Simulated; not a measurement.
**CH₉AsBGaSi: single points with varied inputs**

How do the results and run time of CH₉AsBGaSi respond when the settings are drawn wide?

Program: an electronic-structure code, Gaussian basis. Level of theory: the settings change from run to run. These are calculated values, not measurements.

## (1) The relaxed structure

An earlier PBE0-D4 in a triple-zeta def2 set relaxation fixed the geometry.

14 atoms, charge 0, spin multiplicity 1.

Atoms are counted from 1 here; the program's logs count them from 0.

Bond lengths: C1–Si2 1.865 Å, C1–H6 1.094 Å, C1–H7 1.092 Å, C1–H8 1.091 Å, Si2–Ga3 2.709 Å, Si2–B4 1.865 Å, Si2–H9 1.488 Å, Ga3–B4 2.222 Å, Ga3–As5 2.838 Å, Ga3–H10 1.570 Å, Ga3–H11 1.564 Å, B4–As5 2.051 Å, B4–H12 1.194 Å, As5–H13 1.522 Å, As5–H14 1.548 Å. Angles: Si2–C1–H6 109.6°, Si2–C1–H7 111.2°, Si2–C1–H8 111.1°, H6–C1–H7 107.8°, H6–C1–H8 108.4°, H7–C1–H8 108.7°, C1–Si2–Ga3 101.4°, C1–Si2–B4 127.4°, C1–Si2–H9 111.0°, Ga3–Si2–B4 54.4°, Ga3–Si2–H9 116.9°, B4–Si2–H9 121.6°, Si2–Ga3–B4 43.0°, Si2–Ga3–As5 76.6°, Si2–Ga3–H10 96.8°, Si2–Ga3–H11 135.8°, B4–Ga3–As5 45.9°, B4–Ga3–H10 126.9° and more.

## (2) r2SCANh/cc-pVTZ

Set apart from the defaults: charge -1, multiplicity 2, density fitting with def2-universal-jkfit, D3(BJ) dispersion, high accuracy, the search for lower states set to full.

Contents of in.yaml:

```yaml
crystal:
  periodic: [false, false, false]
  atoms:
    - {symbol: C, position_ang: [-0.954058, 1.440570, 1.273917]}
    - {symbol: Si, position_ang: [-0.734418, -0.405885, 1.126530]}
    - {symbol: Ga, position_ang: [1.563988, -0.557245, -0.298510]}
    - {symbol: B, position_ang: [-0.489223, -1.396930, -0.433907]}
    - {symbol: As, position_ang: [-0.448203, -0.544504, -2.299437]}
    - {symbol: H, position_ang: [-1.974218, 1.664344, 1.599568]}
    - {symbol: H, position_ang: [-0.267716, 1.861959, 2.011179]}
    - {symbol: H, position_ang: [-0.783450, 1.933274, 0.315597]}
    - {symbol: H, position_ang: [-0.739923, -1.051939, 2.467463]}
    - {symbol: H, position_ang: [1.957722, 0.958153, -0.179466]}
    - {symbol: H, position_ang: [2.602899, -1.676511, -0.634106]}
    - {symbol: H, position_ang: [-0.385778, -2.585810, -0.407854]}
    - {symbol: H, position_ang: [-0.418282, 0.934574, -1.942046]}
    - {symbol: H, position_ang: [1.070648, -0.574051, -2.598930]}
basis:
  gaussian: {orbitals: cc-pVTZ, fitting: {mean_field: def2-universal-jkfit}}
total_charge: -1
magnetization: {spin_polarized: true, initial_magnetization: 1}
hamiltonian: {xc: {name: r2SCANh}, dispersion: d3bj}
accuracy: high
scf: {lower_state_search: full}
output: {forces: true}
```

Launch:

```
dft run in.yaml --threads 2 --pin off --events-out ev --progress --plain --max-ram 32768MiB --backend cuda --devices 0, --max-vram 18GiB
```

The log of the run (excerpt; [...] marks lines left out):

```text
Warning: the engine holds no damping parameters fitted to this dispersion correction and functional, so the run takes those fitted to r2scanh beside the three-body term, which d3bj leaves out (hamiltonian.dispersion, under Limitations)
Functional definition: r2SCANh
  name "r2SCANh"
  cite "Bursch, Neugebauer, Ehlert & Grimme, J. Chem. Phys. 156, 134105 (2022) doi:10.1063/5.0086040"
  cite "Furness, Kaplan, Ning, Perdew & Sun, J. Phys. Chem. Lett. 11, 8208 (2020) doi:10.1021/acs.jpclett.0c02405"
  cite "Furness, Kaplan, Ning, Perdew & Sun, J. Phys. Chem. Lett. 11, 9248 (2020) doi:10.1021/acs.jpclett.0c03077"
  parent r2scan
[...]
972 factors; integrals over basis functions are off by at most 1.1e0 eV
[...]
mean field -122956.95991833 eV, -4518.5849337777 hartree, gradient 7.9e-8 eV, S^2 0.759687; 10 other end points of the search recorded, 0 dependent functions left out
[...]
reference -122956.95992280 eV, -4518.5849339419 hartree; 50, 49 occupied and 256, 257 virtual orbitals, 972 factors
Total energy: -122957.09035205 eV, -4518.5897271285 hartree
Atom 0 at    -0.954058     1.440570     1.273917 Å, force    -0.318359     0.461411     0.196228 eV/Å
Atom 1 at    -0.734418    -0.405885     1.126530 Å, force     0.844844    -0.091005     1.089965 eV/Å
Atom 2 at     1.563988    -0.557245    -0.298510 Å, force    -0.723583    -0.467954     1.086207 eV/Å
Atom 3 at    -0.489223    -1.396930    -0.433907 Å, force     0.788688     0.020271    -1.280080 eV/Å
Atom 4 at    -0.448203    -0.544504    -2.299437 Å, force    -0.556934    -0.145791    -0.557144 eV/Å
Atom 5 at    -1.974218     1.664344     1.599568 Å, force     0.015806     0.181466    -0.075226 eV/Å
Atom 6 at    -0.267716     1.861959     2.011179 Å, force    -0.041106    -0.009838    -0.108991 eV/Å
Atom 7 at    -0.783450     1.933274     0.315597 Å, force     0.023393    -0.027998     0.058917 eV/Å
Atom 8 at    -0.739923    -1.051939     2.467463 Å, force    -0.217326    -0.000824     0.143898 eV/Å
Atom 9 at     1.957722     0.958153    -0.179466 Å, force     0.037693     0.058200    -0.268901 eV/Å
Atom 10 at     2.602899    -1.676511    -0.634106 Å, force     0.279616    -0.016697     0.111155 eV/Å
Atom 11 at    -0.385778    -2.585810    -0.407854 Å, force    -0.098818    -0.079657    -0.083197 eV/Å
Atom 12 at    -0.418282     0.934574    -1.942046 Å, force     0.019513    -0.035917     0.000434 eV/Å
Atom 13 at     1.070648    -0.574051    -2.598930 Å, force    -0.053427     0.154333    -0.313265 eV/Å
Dipole moment:    -0.175211     0.404891    -0.332452 e Å
```

Run time: 34 s. Hardware: 1 × H100 (card shared with other runs) with 2 threads of AMD EPYC 7R13, shared host; peak host memory 1.2 GiB.

Largest force 1.504 eV/Å, ⟨S²⟩ 0.760.

## (3) SPW92/def2-SVP

Set apart from the defaults: charge +1, multiplicity 2, restricted open-shell orbitals, relativity set to scalar, high accuracy, the search for lower states set to off.

Changes to in.yaml since step 2:

```diff
@@ -18,8 +18,7 @@
 basis:
-  gaussian: {orbitals: cc-pVTZ, fitting: {mean_field: def2-universal-jkfit}}
-total_charge: -1
-magnetization: {spin_polarized: true, initial_magnetization: 1}
-hamiltonian: {xc: {name: r2SCANh}, dispersion: d3bj}
+  gaussian: {orbitals: def2-SVP}
+total_charge: 1
+magnetization: {spin_polarized: false, initial_magnetization: 1}
+hamiltonian: {xc: {name: SPW92}, pseudopotentials: {relativity: scalar}}
 accuracy: high
-scf: {lower_state_search: full}
-output: {forces: true}
+scf: {lower_state_search: off}
```

Launch:

```
dft run in.yaml --threads 2 --pin off --events-out ev --progress --plain --max-ram 32768MiB --backend cpu
```

The log of the run (excerpt; [...] marks lines left out):

```text
Functional definition: SPW92
  name "SPW92"
  cite "Dirac, Proc. Camb. Phil. Soc. 26, 376 (1930) doi:10.1017/S0305004100016108"
  cite "Slater, Phys. Rev. 81, 385 (1951) doi:10.1103/PhysRev.81.385"
  cite "Perdew & Wang, Phys. Rev. B 45, 13244 (1992) doi:10.1103/PhysRevB.45.13244"
[...]
3492 factors; integrals over basis functions are off by at most 5.0e-8 eV
[...]
mean field -123660.53099848 eV, -4544.4406940755 hartree, gradient 5.4e-8 eV, S^2 0.750000; 0 other end points of the search recorded, 0 dependent functions left out
reference -123660.53100272 eV, -4544.4406942315 hartree; 49, 48 occupied and 106, 107 virtual orbitals, 3492 factors
Total energy: -123660.53100272 eV, -4544.4406942315 hartree
Relativity: scalar
Checks for a lower state left out: stability, starts, cluster_reference, orbital_swaps, neighbouring_geometries, increment
```

Run time: 7.5 s. Hardware: 2 threads of AMD EPYC 7R13, shared host.

## (4) B97/pcseg-2

This run has a grid of angular degree 11.

Changes to in.yaml since step 3:

```diff
@@ -18,7 +18,3 @@
 basis:
-  gaussian: {orbitals: def2-SVP}
-total_charge: 1
-magnetization: {spin_polarized: false, initial_magnetization: 1}
-hamiltonian: {xc: {name: SPW92}, pseudopotentials: {relativity: scalar}}
-accuracy: high
-scf: {lower_state_search: off}
+  gaussian: {orbitals: pcseg-2, final_grid: {core_spheres: 5, valence_spheres: 4, degree: 11}}
+hamiltonian: {xc: {name: B97}}
```

Launch:

```
dft run in.yaml --threads 2 --pin off --events-out ev --progress --plain --max-ram 32768MiB --backend cuda --devices 0, --max-vram 18GiB
```

The log of the run (excerpt; [...] marks lines left out):

```text
Functional definition: B97
  name "B97"
  cite "Becke, J. Chem. Phys. 107, 8554 (1997) doi:10.1063/1.475007"
[...]
      + integral(e_c_pw_opposite_spin*poly(b97_u_opposite, cos0, cos1, cos2))
1885 factors; their error is unknown
[...]
mean field -122952.92998911 eV, -4518.4368366104 hartree, gradient 8.0e-5 eV, S^2 0.000000; 0 other end points of the search recorded, 0 dependent functions left out
reference -122952.93004186 eV, -4518.4368385493 hartree; 49, 49 occupied and 257, 257 virtual orbitals, 1885 factors
Total energy: -122952.93004186 eV, -4518.4368385493 hartree
```

It took 6 s on 1 × H100 (card shared with other runs) with 2 threads of AMD EPYC 7R13, shared host; peak host memory 0.84 GiB.

## (5) B3LYP/6-31G

Options: coordinates scaled by 1.05, density fitting with cc-pVTZ-jkfit.

Contents of in.yaml:

```yaml
crystal:
  periodic: [false, false, false]
  atoms:
    - {symbol: C, position_ang: [-1.001761, 1.512599, 1.337613]}
    - {symbol: Si, position_ang: [-0.771139, -0.426179, 1.182857]}
    - {symbol: Ga, position_ang: [1.642188, -0.585107, -0.313435]}
    - {symbol: B, position_ang: [-0.513684, -1.466776, -0.455602]}
    - {symbol: As, position_ang: [-0.470613, -0.571729, -2.414409]}
    - {symbol: H, position_ang: [-2.072929, 1.747562, 1.679546]}
    - {symbol: H, position_ang: [-0.281101, 1.955057, 2.111738]}
    - {symbol: H, position_ang: [-0.822622, 2.029938, 0.331377]}
    - {symbol: H, position_ang: [-0.776919, -1.104536, 2.590836]}
    - {symbol: H, position_ang: [2.055608, 1.006061, -0.188439]}
    - {symbol: H, position_ang: [2.733044, -1.760337, -0.665811]}
    - {symbol: H, position_ang: [-0.405067, -2.715101, -0.428246]}
    - {symbol: H, position_ang: [-0.439196, 0.981303, -2.039148]}
    - {symbol: H, position_ang: [1.124180, -0.602753, -2.728877]}
basis:
  gaussian: {orbitals: 6-31G, fitting: {mean_field: cc-pVTZ-jkfit}}
hamiltonian: {xc: {name: B3LYP}}
output: {forces: true}
```

Launch:

```
dft run in.yaml --threads 2 --pin off --events-out ev --progress --plain --max-ram 32768MiB --backend cpu
```

The log of the run (excerpt; [...] marks lines left out):

```text
Functional definition: B3LYP
  name "B3LYP"
  cite "Stephens, Devlin, Chabalowski & Frisch, J. Phys. Chem. 98, 11623 (1994) doi:10.1021/j100096a001"
  cite "Becke, Phys. Rev. A 38, 3098 (1988) doi:10.1103/PhysRevA.38.3098"
  cite "Lee, Yang & Parr, Phys. Rev. B 37, 785 (1988) doi:10.1103/PhysRevB.37.785"
  cite "Vosko, Wilk & Nusair, Can. J. Phys. 58, 1200 (1980) doi:10.1139/p80-159"
[...]
963 factors; integrals over basis functions are off by at most 3.0e-2 eV
[...]
mean field -122938.27988029 eV, -4517.8984550418 hartree, gradient 7.4e-5 eV, S^2 0.000000; 0 other end points of the search recorded, 0 dependent functions left out
[...]
reference -122938.28019760 eV, -4517.8984667024 hartree; 49, 49 occupied and 58, 58 virtual orbitals, 963 factors
Total energy: -122938.28019760 eV, -4517.8984667024 hartree
[...]
Atom 4 at    -0.470613    -0.571729    -2.414409 Å, force     0.503760     0.450481     0.465877 eV/Å
Atom 5 at    -2.072929     1.747562     1.679546 Å, force     1.407032    -0.314337    -0.462919 eV/Å
Atom 6 at    -0.281101     1.955057     2.111738 Å, force    -0.944006    -0.595738    -1.041581 eV/Å
Atom 7 at    -0.822622     2.029938     0.331377 Å, force    -0.237574    -0.702590     1.353571 eV/Å
Atom 8 at    -0.776919    -1.104536     2.590836 Å, force     0.030934     0.363078    -0.769417 eV/Å
Atom 9 at     2.055608     1.006061    -0.188439 Å, force    -0.221485    -0.853696    -0.112016 eV/Å
Atom 10 at     2.733044    -1.760337    -0.665811 Å, force    -0.587315     0.640527     0.179832 eV/Å
Atom 11 at    -0.405067    -2.715101    -0.428246 Å, force    -0.175032     1.374863    -0.048722 eV/Å
Atom 12 at    -0.439196     0.981303    -2.039148 Å, force    -0.008604    -0.790027    -0.156115 eV/Å
Atom 13 at     1.124180    -0.602753    -2.728877 Å, force    -0.702106     0.001555     0.196795 eV/Å
Dipole moment:    -0.190582     0.297585     0.236710 e Å
```

Wall time 2.5 s (2 threads of AMD EPYC 7R13, shared host).

Largest force 1.543 eV/Å, dipole 2.04 D.

## (6) r2SCAN50/STO-3G

This run has charge +1, multiplicity 2, atoms shaken by 0.15 Å, a grid of angular degree 23, D3(BJ) dispersion.

Contents of in.yaml:

```yaml
crystal:
  periodic: [false, false, false]
  atoms:
    - {symbol: C, position_ang: [-0.810884, 1.460471, 1.126489]}
    - {symbol: Si, position_ang: [-1.007908, -0.537262, 1.238028]}
    - {symbol: Ga, position_ang: [1.642706, -0.587938, -0.276957]}
    - {symbol: B, position_ang: [-0.553697, -1.379751, -0.309507]}
    - {symbol: As, position_ang: [-0.713108, -0.563078, -2.135732]}
    - {symbol: H, position_ang: [-1.833357, 1.836048, 1.900204]}
    - {symbol: H, position_ang: [-0.123467, 1.895406, 1.882662]}
    - {symbol: H, position_ang: [-0.455121, 1.586180, 0.070899]}
    - {symbol: H, position_ang: [-0.532064, -1.273302, 2.642163]}
    - {symbol: H, position_ang: [1.959173, 1.483781, -0.294816]}
    - {symbol: H, position_ang: [2.470794, -1.522515, -0.700518]}
    - {symbol: H, position_ang: [-0.277185, -2.501502, -0.234975]}
    - {symbol: H, position_ang: [-0.499176, 1.086736, -1.968877]}
    - {symbol: H, position_ang: [1.167500, -0.723109, -2.523154]}
basis:
  gaussian: {orbitals: STO-3G, final_grid: {core_spheres: 8, valence_spheres: 7, degree: 23}}
total_charge: 1
magnetization: {spin_polarized: true, initial_magnetization: 1}
hamiltonian: {xc: {name: r2SCAN50}, dispersion: d3bj}
output: {forces: true}
```

Launched as before.

The log of the run (excerpt; [...] marks lines left out):

```text
Warning: the engine holds no damping parameters fitted to this dispersion correction and functional, so the run takes those fitted to r2scan50 beside the three-body term, which d3bj leaves out (hamiltonian.dispersion, under Limitations)
Functional definition: r2SCAN50
  name "r2SCAN50"
  cite "Bursch, Neugebauer, Ehlert & Grimme, J. Chem. Phys. 156, 134105 (2022) doi:10.1063/5.0086040"
  cite "Furness, Kaplan, Ning, Perdew & Sun, J. Phys. Chem. Lett. 11, 8208 (2020) doi:10.1021/acs.jpclett.0c02405"
  cite "Furness, Kaplan, Ning, Perdew & Sun, J. Phys. Chem. Lett. 11, 9248 (2020) doi:10.1021/acs.jpclett.0c03077"
  parent r2scan
[...]
716 factors; integrals over basis functions are off by at most 1.2e-4 eV
[...]
mean field -121536.81077726 eV, -4466.3954154550 hartree, gradient 5.3e-8 eV, S^2 0.752399; 6 other end points of the search recorded, 0 dependent functions left out
[...]
reference -121536.81078132 eV, -4466.3954156045 hartree; 49, 48 occupied and 15, 16 virtual orbitals, 716 factors
[...]
Atom 3 at    -0.553697    -1.379751    -0.309507 Å, force     1.646602    -0.292246    -1.287183 eV/Å
Atom 4 at    -0.713108    -0.563078    -2.135732 Å, force     5.013401     2.465248    -0.353240 eV/Å
Atom 5 at    -1.833357     1.836048     1.900204 Å, force     3.182506    -0.720861    -5.347245 eV/Å
Atom 6 at    -0.123467     1.895406     1.882662 Å, force     0.779820    -1.206671    -1.165447 eV/Å
Atom 7 at    -0.455121     1.586180     0.070899 Å, force    -1.867003     1.346531     1.301900 eV/Å
Atom 8 at    -0.532064    -1.273302     2.642163 Å, force    -1.714431     1.788015    -3.072090 eV/Å
Atom 9 at     1.959173     1.483781    -0.294816 Å, force    -0.318789    -4.670611    -0.018597 eV/Å
Atom 10 at     2.470794    -1.522515    -0.700518 Å, force     2.918583    -2.665933    -1.013828 eV/Å
Atom 11 at    -0.277185    -2.501502    -0.234975 Å, force    -0.672964    -0.097190    -0.508095 eV/Å
Atom 12 at    -0.499176     1.086736    -1.968877 Å, force    -0.714107    -3.464623     0.132192 eV/Å
Atom 13 at     1.167500    -0.723109    -2.523154 Å, force    -3.245589     0.333890     1.345608 eV/Å
Dipole moment:    -0.276631     0.436881     0.652579 e Å
```

It took 33 s on 2 threads of AMD EPYC 7R13, shared host.

Largest force 8.623 eV/Å, ⟨S²⟩ 0.752.

## (7) r2SCAN0/x2c-TZVPPall

Options: D3(BJ) dispersion, the search for lower states set to off.

Contents of in.yaml:

```yaml
crystal:
  periodic: [false, false, false]
  atoms:
    - {symbol: C, position_ang: [-0.954058, 1.440570, 1.273917]}
    - {symbol: Si, position_ang: [-0.734418, -0.405885, 1.126530]}
    - {symbol: Ga, position_ang: [1.563988, -0.557245, -0.298510]}
    - {symbol: B, position_ang: [-0.489223, -1.396930, -0.433907]}
    - {symbol: As, position_ang: [-0.448203, -0.544504, -2.299437]}
    - {symbol: H, position_ang: [-1.974218, 1.664344, 1.599568]}
    - {symbol: H, position_ang: [-0.267716, 1.861959, 2.011179]}
    - {symbol: H, position_ang: [-0.783450, 1.933274, 0.315597]}
    - {symbol: H, position_ang: [-0.739923, -1.051939, 2.467463]}
    - {symbol: H, position_ang: [1.957722, 0.958153, -0.179466]}
    - {symbol: H, position_ang: [2.602899, -1.676511, -0.634106]}
    - {symbol: H, position_ang: [-0.385778, -2.585810, -0.407854]}
    - {symbol: H, position_ang: [-0.418282, 0.934574, -1.942046]}
    - {symbol: H, position_ang: [1.070648, -0.574051, -2.598930]}
basis:
  gaussian: {orbitals: x2c-TZVPPall}
hamiltonian: {xc: {name: r2SCAN0}, dispersion: d3bj}
scf: {lower_state_search: off}
```

Launch:

```
dft run in.yaml --threads 2 --pin off --events-out ev --progress --plain --max-ram 32768MiB --backend cuda --devices 0, --max-vram 18GiB
```

The log of the run (excerpt; [...] marks lines left out):

```text
Warning: the engine holds no damping parameters fitted to this dispersion correction and functional, so the run takes those fitted to r2scan0 beside the three-body term, which d3bj leaves out (hamiltonian.dispersion, under Limitations)
Functional definition: r2SCAN0
  name "r2SCAN0"
  cite "Bursch, Neugebauer, Ehlert & Grimme, J. Chem. Phys. 156, 134105 (2022) doi:10.1063/5.0086040"
  cite "Furness, Kaplan, Ning, Perdew & Sun, J. Phys. Chem. Lett. 11, 8208 (2020) doi:10.1021/acs.jpclett.0c02405"
  cite "Furness, Kaplan, Ning, Perdew & Sun, J. Phys. Chem. Lett. 11, 9248 (2020) doi:10.1021/acs.jpclett.0c03077"
  parent r2scan
[...]
2001 factors; their error is unknown
[...]
mean field -124164.70893664 eV, -4562.9688915591 hartree, gradient 3.7e-6 eV, S^2 0.000000; 0 other end points of the search recorded, 0 dependent functions left out
reference -124164.70894876 eV, -4562.9688920043 hartree; 49, 49 occupied and 277, 277 virtual orbitals, 2001 factors
Total energy: -124164.85416813 eV, -4562.9742287177 hartree
Relativity: scalar
Checks for a lower state left out: stability, starts, cluster_reference, orbital_swaps, neighbouring_geometries, increment
```

Run time: 7.5 s. Hardware: 1 × H100 (card shared with other runs) with 2 threads of AMD EPYC 7R13, shared host; peak host memory 0.88 GiB.

## (8) B3LYP5/cc-pVTZ-DK

Set apart from the defaults: multiplicity 3, the search for lower states set to full.

Changes to in.yaml since step 7:

```diff
@@ -18,4 +18,6 @@
 basis:
-  gaussian: {orbitals: x2c-TZVPPall}
-hamiltonian: {xc: {name: r2SCAN0}, dispersion: d3bj}
-scf: {lower_state_search: off}
+  gaussian: {orbitals: cc-pVTZ-DK}
+magnetization: {spin_polarized: true, initial_magnetization: 2}
+hamiltonian: {xc: {name: B3LYP5}}
+scf: {lower_state_search: full}
+output: {forces: true}
```

The command is unchanged.

The log of the run (excerpt; [...] marks lines left out):

```text
Functional definition: B3LYP5
  name "B3LYP5"
  cite "Stephens, Devlin, Chabalowski & Frisch, J. Phys. Chem. 98, 11623 (1994) doi:10.1021/j100096a001"
  cite "Becke, Phys. Rev. A 38, 3098 (1988) doi:10.1103/PhysRevA.38.3098"
  cite "Lee, Yang & Parr, Phys. Rev. B 37, 785 (1988) doi:10.1103/PhysRevB.37.785"
  cite "Vosko, Wilk & Nusair, Can. J. Phys. 58, 1200 (1980) doi:10.1139/p80-159"
[...]
2026 factors; their error is unknown
[...]
mean field -124160.34109023 eV, -4562.8083761642 hartree, gradient 2.8e-5 eV, S^2 2.008222; 8 other end points of the search recorded, 0 dependent functions left out
[...]
reference -124160.34140980 eV, -4562.8083879080 hartree; 50, 48 occupied and 256, 258 virtual orbitals, 2026 factors
Total energy: -124160.34140980 eV, -4562.8083879080 hartree
Relativity: scalar
[...]
Atom 4 at    -0.448203    -0.544504    -2.299437 Å, force    -0.238770    -0.070420    -0.579052 eV/Å
Atom 5 at    -1.974218     1.664344     1.599568 Å, force     0.040377     0.164152    -0.034745 eV/Å
Atom 6 at    -0.267716     1.861959     2.011179 Å, force    -0.021770    -0.104900    -0.054666 eV/Å
Atom 7 at    -0.783450     1.933274     0.315597 Å, force    -0.012718     0.058402     0.083639 eV/Å
Atom 8 at    -0.739923    -1.051939     2.467463 Å, force    -0.204303    -0.048057    -0.147798 eV/Å
Atom 9 at     1.957722     0.958153    -0.179466 Å, force    -0.304447    -0.174058     0.038844 eV/Å
Atom 10 at     2.602899    -1.676511    -0.634106 Å, force    -0.117314    -0.117184     0.423122 eV/Å
Atom 11 at    -0.385778    -2.585810    -0.407854 Å, force    -0.268052     0.157304    -0.077140 eV/Å
Atom 12 at    -0.418282     0.934574    -1.942046 Å, force    -0.000661    -0.009401     0.011416 eV/Å
Atom 13 at     1.070648    -0.574051    -2.598930 Å, force    -0.271380     0.015607    -0.406628 eV/Å
Dipole moment:    -0.190996     0.255282    -0.005338 e Å
```

It took 15 s on 1 × H100 (card shared with other runs) with 2 threads of AMD EPYC 7R13, shared host; peak host memory 1.1 GiB.

Largest force 3.622 eV/Å, dipole 1.53 D, ⟨S²⟩ 2.008.

[end of part 1 of 2]
